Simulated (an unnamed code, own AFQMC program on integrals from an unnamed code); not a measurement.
# SiGeH3F (triplet): quantum Monte Carlo beside coupled cluster as a fragment species, def2-TZVP, part 2 of 2

unnamed code, Gaussian basis, and an in-house AFQMC program on its integrals; all values are calculated; def2-TZVP, frozen cores. The steps go on from the part before.

## (8) CCSD(T) on UHF

in.yaml reads:

```yaml
crystal:
  periodic: [false, false, false]
  atoms:
    - {symbol: Ge, position_ang: [0.900421, 0.140670, 0.866541]}
    - {symbol: F, position_ang: [2.103461, -1.126480, 1.067484]}
    - {symbol: Si, position_ang: [-1.085447, -0.594922, -0.300520]}
    - {symbol: H, position_ang: [-1.909608, 0.647684, -0.326113]}
    - {symbol: H, position_ang: [-0.760081, -1.054057, -1.684160]}
    - {symbol: H, position_ang: [-1.779147, -1.684794, 0.449268]}
basis:
  gaussian: {orbitals: "def2-QZVPP.json"}
magnetization: {spin_polarized: true, initial_magnetization: 2}
correlation: {method: ccsd_t, electrons: outside_noble_gas}
```

The run is started by

```bash
dft run in.yaml --threads 1 --pin off --events-out ev --progress --plain --max-ram 15360MiB --backend cuda --devices 0, --max-vram 18GiB
```

Standard output:

```text
Functional definition: HF
  name "HF"
  cite "Fock, Z. Phys. 61, 126 (1930) doi:10.1007/BF01340294"
  parent pbe
  exchange = exact_x
  correlation = 0
1909 factors; integrals over basis functions are off by at most 8.5e-4 eV
mean field evaluation 1: about -67089.1032 eV, gradient 2.2e1 eV
mean field evaluation 2: about -67089.1064 eV, gradient 2.2e1 eV
mean field evaluation 4: about -67091.6613 eV, gradient 2.8e0 eV
mean field evaluation 8: about -67091.8460 eV, gradient 1.9e-1 eV
mean field evaluation 16: about -67089.1032 eV, gradient 2.2e1 eV
mean field evaluation 32: about -67088.6149 eV, gradient 8.2e-2 eV
mean field evaluation 64: about -67088.6156 eV, gradient 2.6e-3 eV
mean field -67091.84691892 eV, -2465.5798977832 hartree, gradient 2.8e-6 eV, S^2 2.015229; 1 other end points of the search recorded, 0 dependent functions left out
determinant -67091.84691892 eV, -2465.5798977832 hartree, with singles and doubles -67106.27258871 eV, -2466.1100313699 hartree
determinant -67088.61561136 eV, -2465.4611494207 hartree, with singles and doubles -67103.39411089 eV, -2466.0042492612 hartree
20 core orbitals not correlated: weight in the atoms' cores, before any rotation towards them, 0.932 or more for the frozen orbitals, at most 0.068 for the correlated occupied ones
reference -67091.84691892 eV, -2465.5798977832 hartree; 10, 8 occupied and 276, 278 virtual orbitals, 1909 factors
second order -13.40503498 eV of doubles, -0.00000000 eV of singles
cycle   1  -14.11611311 eV  change    -1.5e0 eV  update   2.9e-2
cycle   2  -14.15707773 eV  change   -4.1e-2 eV  update   7.6e-3
cycle   3  -14.15545534 eV  change    1.6e-3 eV  update   4.0e-3
cycle   4  -14.15816312 eV  change   -2.7e-3 eV  update   2.0e-3
cycle   5  -14.15974015 eV  change   -1.6e-3 eV  update   1.1e-3
cycle   6  -14.16003359 eV  change   -2.9e-4 eV  update   4.7e-4
cycle   7  -14.16007412 eV  change   -4.1e-5 eV  update   1.9e-4
cycle   8  -14.16013131 eV  change   -5.7e-5 eV  update   7.4e-5
cycle   9  -14.16010923 eV  change    2.2e-5 eV  update   3.0e-5
cycle  10  -14.16009214 eV  change    1.7e-5 eV  update   1.3e-5
perturbative correction -0.51365222 eV, -0.0188763710 hartree
Total energy: -67106.52066328 eV, -2466.1191479422 hartree
```

It took 20 s on 1 × NVIDIA H100 80GB HBM3 with 1 thread of AMD EPYC 7R13 (Zen 3), shared host; peak host memory 3.9 GiB.

From the report: ⟨S²⟩ of the determinant 2.015 (pure triplet: 2.00); correlation -14.6737 eV; T1 0.019; largest double amplitude 0.04.

## (9) wB97M-V (unrestricted)

Edit in.yaml of step 8 so:

```diff
@@ -10,4 +10,5 @@
 basis:
-  gaussian: {orbitals: "def2-QZVPP.json"}
+  gaussian: {orbitals: def2-TZVP}
 magnetization: {spin_polarized: true, initial_magnetization: 2}
-correlation: {method: ccsd_t, electrons: outside_noble_gas}
+hamiltonian: {xc: {name: wB97M-V}}
+output: {orbitals: {seedname: orbitals}}
```

The run is started by

```bash
dft run in.yaml --threads 1 --pin off --events-out ev --progress --plain --max-ram 5120MiB --backend cpu
```

Standard output:

```text
Functional definition: wB97M-V
  name "wB97M-V"
  cite "Mardirossian & Head-Gordon, J. Chem. Phys. 144, 214110 (2016) doi:10.1063/1.4952647"
  cite "Becke, J. Chem. Phys. 107, 8554 (1997) doi:10.1063/1.475007"
  cite "Vydrov & Van Voorhis, J. Chem. Phys. 133, 244103 (2010) doi:10.1063/1.3521275"
  # Of w^i u^j: cxij and so on, Table III.
  parameter omega = 0.3/bohr
  parameter cx = 0.15
  parameter cx01 = 1.007
  parameter cx10 = 0.259
  parameter css00 = 0.443
  parameter css04 = -1.437
  parameter css10 = -4.535
  parameter css20 = -3.390
  parameter css43 = 4.278
  parameter cos00 = 1.000
  parameter cos10 = 1.358
  parameter cos20 = 2.924
  parameter cos21 = -8.812
  parameter cos60 = -1.390
  parameter cos61 = 9.142
  parameter b = 6.0
  parameter c = 0.01
  gx(w, u) = 1 - cx + cx01*u + cx10*w
  gss(w, u) = css00 + css04*u^4 + css10*w + css20*w^2 + css43*w^4*u^3
  gos(w, u) = cos00 + cos10*w + (cos20 + cos21*u)*w^2 + (cos60 + cos61*u)*w^6
  exchange = spin_sum(e_x_unif_sr(omega)*gx(b97_w, b97_u_x)) + cx*exact_x_sr(omega) + exact_x_lr(omega)
  correlation = spin_sum(e_c_pw_mod_same_spin*gss(b97_w, b97_u_same))
      + integral(e_c_pw_mod_opposite_spin*gos(b97_w_opposite, b97_u_opposite)) + vv10(b, c)
926 factors; their error is unknown
206 factors; integrals over basis functions are off by at most 1.4e-5 eV
mean field evaluation 1: about -67154.8489 eV, gradient 2.5e1 eV
mean field evaluation 2: about -67153.3320 eV, gradient 3.7e1 eV
mean field evaluation 4: about -67157.0663 eV, gradient 1.2e0 eV
mean field evaluation 8: about -67157.0845 eV, gradient 6.7e-2 eV
mean field evaluation 16: about -67157.2674 eV, gradient 2.6e-4 eV
mean field -67157.26738593 eV, -2467.9840556020 hartree, gradient 4.8e-5 eV, S^2 2.004007; 0 other end points of the search recorded, 0 dependent functions left out
reference -67157.26742892 eV, -2467.9840571822 hartree; 30, 28 occupied and 104, 106 virtual orbitals, 926 factors
Total energy: -67157.26742892 eV, -2467.9840571822 hartree
```

Wall time 15 s (1 thread of AMD EPYC 7R13 (Zen 3), shared host); peak memory 3.9 GiB.

From the report: ⟨S²⟩ of the determinant 2.004 (pure triplet: 2.00).

## (10) B2PLYP (unrestricted)

Edit in.yaml of step 9 so:

```diff
@@ -12,3 +12,3 @@
 magnetization: {spin_polarized: true, initial_magnetization: 2}
-hamiltonian: {xc: {name: wB97M-V}}
-output: {orbitals: {seedname: orbitals}}
+hamiltonian: {xc: {name: B2PLYP}}
+correlation: {electrons: outside_noble_gas}
```

Launched as before.

Standard output:

```text
Functional definition: B2PLYP
  name "B2PLYP"
  cite "Grimme, J. Chem. Phys. 124, 034108 (2006) doi:10.1063/1.2148954"
  cite "Becke, Phys. Rev. A 38, 3098 (1988) doi:10.1103/PhysRevA.38.3098"
  cite "Lee, Yang & Parr, Phys. Rev. B 37, 785 (1988) doi:10.1103/PhysRevB.37.785"
  parameter a = 0.53
  parameter c = 0.27
  exchange = (1 - a)*b88_x + a*exact_x
  correlation = (1 - c)*lyp_c + c*(mp2_os + mp2_ss)
902 factors; integrals over basis functions are off by at most 9.3e-4 eV
mean field evaluation 1: about -67139.6696 eV, gradient 2.4e1 eV
mean field evaluation 2: about -67139.7347 eV, gradient 2.4e1 eV
mean field evaluation 4: about -67141.8082 eV, gradient 1.9e0 eV
mean field evaluation 8: about -67141.8567 eV, gradient 3.7e-1 eV
mean field evaluation 16: about -67141.8596 eV, gradient 9.0e-4 eV
mean field -67141.85957605 eV, -2467.4178290328 hartree, gradient 9.5e-6 eV, S^2 2.007463; 0 other end points of the search recorded, 0 dependent functions left out
20 core orbitals not correlated: weight in the atoms' cores, before any rotation towards them, 0.911 or more for the frozen orbitals, at most 0.088 for the correlated occupied ones
reference -67141.85972612 eV, -2467.4178345477 hartree; 10, 8 occupied and 104, 106 virtual orbitals, 902 factors
second order -14.81132000 eV of doubles, -0.00000000 eV of singles
Total energy: -67145.85878252 eV, -2467.5647971597 hartree
```

Wall time 6.5 s (1 thread of AMD EPYC 7R13 (Zen 3), shared host); peak memory 3.9 GiB.

From the report: ⟨S²⟩ of the determinant 2.007 (pure triplet: 2.00).

## (11) Phaseless AFQMC, CISD trial on UHF

It reads the integrals that the CCSD(T) run on this determinant wrote.

The run is started by

```bash
afqmc ham --method phaseless --trial cisd --walkers 1000 --populations 20 --least-time 60 --time-step 0.005 --steps-per-block 50 --equilibration-blocks 28 --max-blocks 4000 --target-error 0.00026 --factor-cut 1e-05 --start spin_pure --seed 3815 --release-times 0.24,0.51,0.99,1.5 --release-step 0.03 --release-every 4 --taylor-order 6
```

Standard output:

```text
orbitals 114  electrons 10 8  factors 848 of 902
reference energy -2465.52296493 Eh
CCSD correlation -0.47752071 Eh in 13 cycles, weight of the determinant in the CISD state 0.8369
energy of the start -2465.999381 Eh
 block  time / (1/Eh)  mean weight  energy / Eh
     1     0.250  0.9995  -2465.992946
     2     0.500  1.0002  -2465.999278
     3     0.750  0.9992  -2466.003226
     4     1.000  0.9998  -2466.007809
     5     1.250  0.9992  -2466.008266
     6     1.500  1.0002  -2466.009911
     7     1.750  0.9998  -2466.016994
     8     2.000  0.9991  -2466.012535
     9     2.250  1.0010  -2466.012951
    10     2.500  0.9995  -2466.017901
    13     3.250  0.9999  -2466.018228
    16     4.000  0.9999  -2466.017691
    19     4.750  0.9999  -2466.018262
    22     5.500  1.0007  -2466.018953
    25     6.250  1.0001  -2466.019689
    28     7.000  0.9998  -2466.020110
    31     7.750  1.0006  -2466.019170
    34     8.500  0.9993  -2466.014434
    37     9.250  1.0006  -2466.016588
    40    10.000  0.9999  -2466.015697
    43    10.750  0.9999  -2466.018181
    46    11.500  1.0000  -2466.016661
    49    12.250  0.9998  -2466.019233
    52    13.000  1.0004  -2466.021715
    55    13.750  0.9999  -2466.020072
    58    14.500  1.0002  -2466.021244
    61    15.250  1.0008  -2466.015985
    64    16.000  0.9989  -2466.013244
    67    16.750  1.0005  -2466.018967
    70    17.500  1.0001  -2466.015489
    73    18.250  1.0001  -2466.015161
    76    19.000  0.9999  -2466.016754
    79    19.750  1.0006  -2466.018281
    82    20.500  0.9993  -2466.017775
    85    21.250  0.9999  -2466.022156
    88    22.000  1.0001  -2466.018548
    91    22.750  0.9987  -2466.016442
    94    23.500  0.9989  -2466.016545
    97    24.250  0.9999  -2466.017241
   100    25.000  0.9985  -2466.016979
   103    25.750  1.0008  -2466.013650
   106    26.500  0.9993  -2466.019604
   109    27.250  1.0003  -2466.018655
   112    28.000  1.0003  -2466.020638
   115    28.750  1.0004  -2466.018265
   118    29.500  1.0007  -2466.015685
   121    30.250  1.0005  -2466.017279
   124    31.000  1.0006  -2466.017463
   127    31.750  1.0010  -2466.020887
   130    32.500  1.0010  -2466.017272
   133    33.250  0.9992  -2466.014278
   136    34.000  0.9998  -2466.020082
   139    34.750  0.9999  -2466.018143
   142    35.500  0.9995  -2466.015949
   145    36.250  0.9997  -2466.020426
   148    37.000  1.0009  -2466.018880
   151    37.750  0.9993  -2466.018542
   154    38.500  1.0001  -2466.018842
error from the spread of 20 populations
released: time / (1/Eh)  energy / Eh  error  mean overlap
  0.24  -2466.018427  0.000248  0.9907
  0.51  -2466.018259  0.000331  0.9868
  0.99  -2466.017929  0.000375  0.9807
  1.50  -2466.018596  0.000622  0.9641
energy -2466.017660 +/- 0.000269 Eh
```

Energy -67103.7590 ± 0.0073 eV. Caveats: constraint bias not in the error.

## (12) All levels side by side

On the UHF determinant, counted from CCSD(T) (a yardstick, not exact):

```
                                                level  energy (eV)  from CCSD(T) (meV)  statistical error (meV)
                                                   HF  -67090.2977            +13422.6                                  
                                                  MP2  -67102.3626             +1357.7                                  
                                                 CCSD  -67103.2917              +428.6                                  
                                              CCSD(T)  -67103.7203                 0.0                                  
Phaseless AFQMC, CISD trial, step 0.005, 1000 walkers  -67103.7590               -38.7                      7.3
```

The functionals' totals stand on their own zeros and serve differences with other points: PBE -67146.692 eV; r2SCAN -67159.905 eV; PBE0 -67148.869 eV; B3LYP -67163.897 eV; wB97M-V -67157.267 eV; B2PLYP -67145.859 eV.

## (13) Results

This closing draws on all 2 parts.

```
                                       quantity            value
Phaseless AFQMC, CISD trial on UHF from CCSD(T)  -38.7 ± 7.3 meV
```

In words: On UHF the phaseless walk with the CISD trial lies -38.7 meV from CCSD(T), 5 times its error bar. Error bars are statistical and leave out the constraint, the time step and what remains of the start.
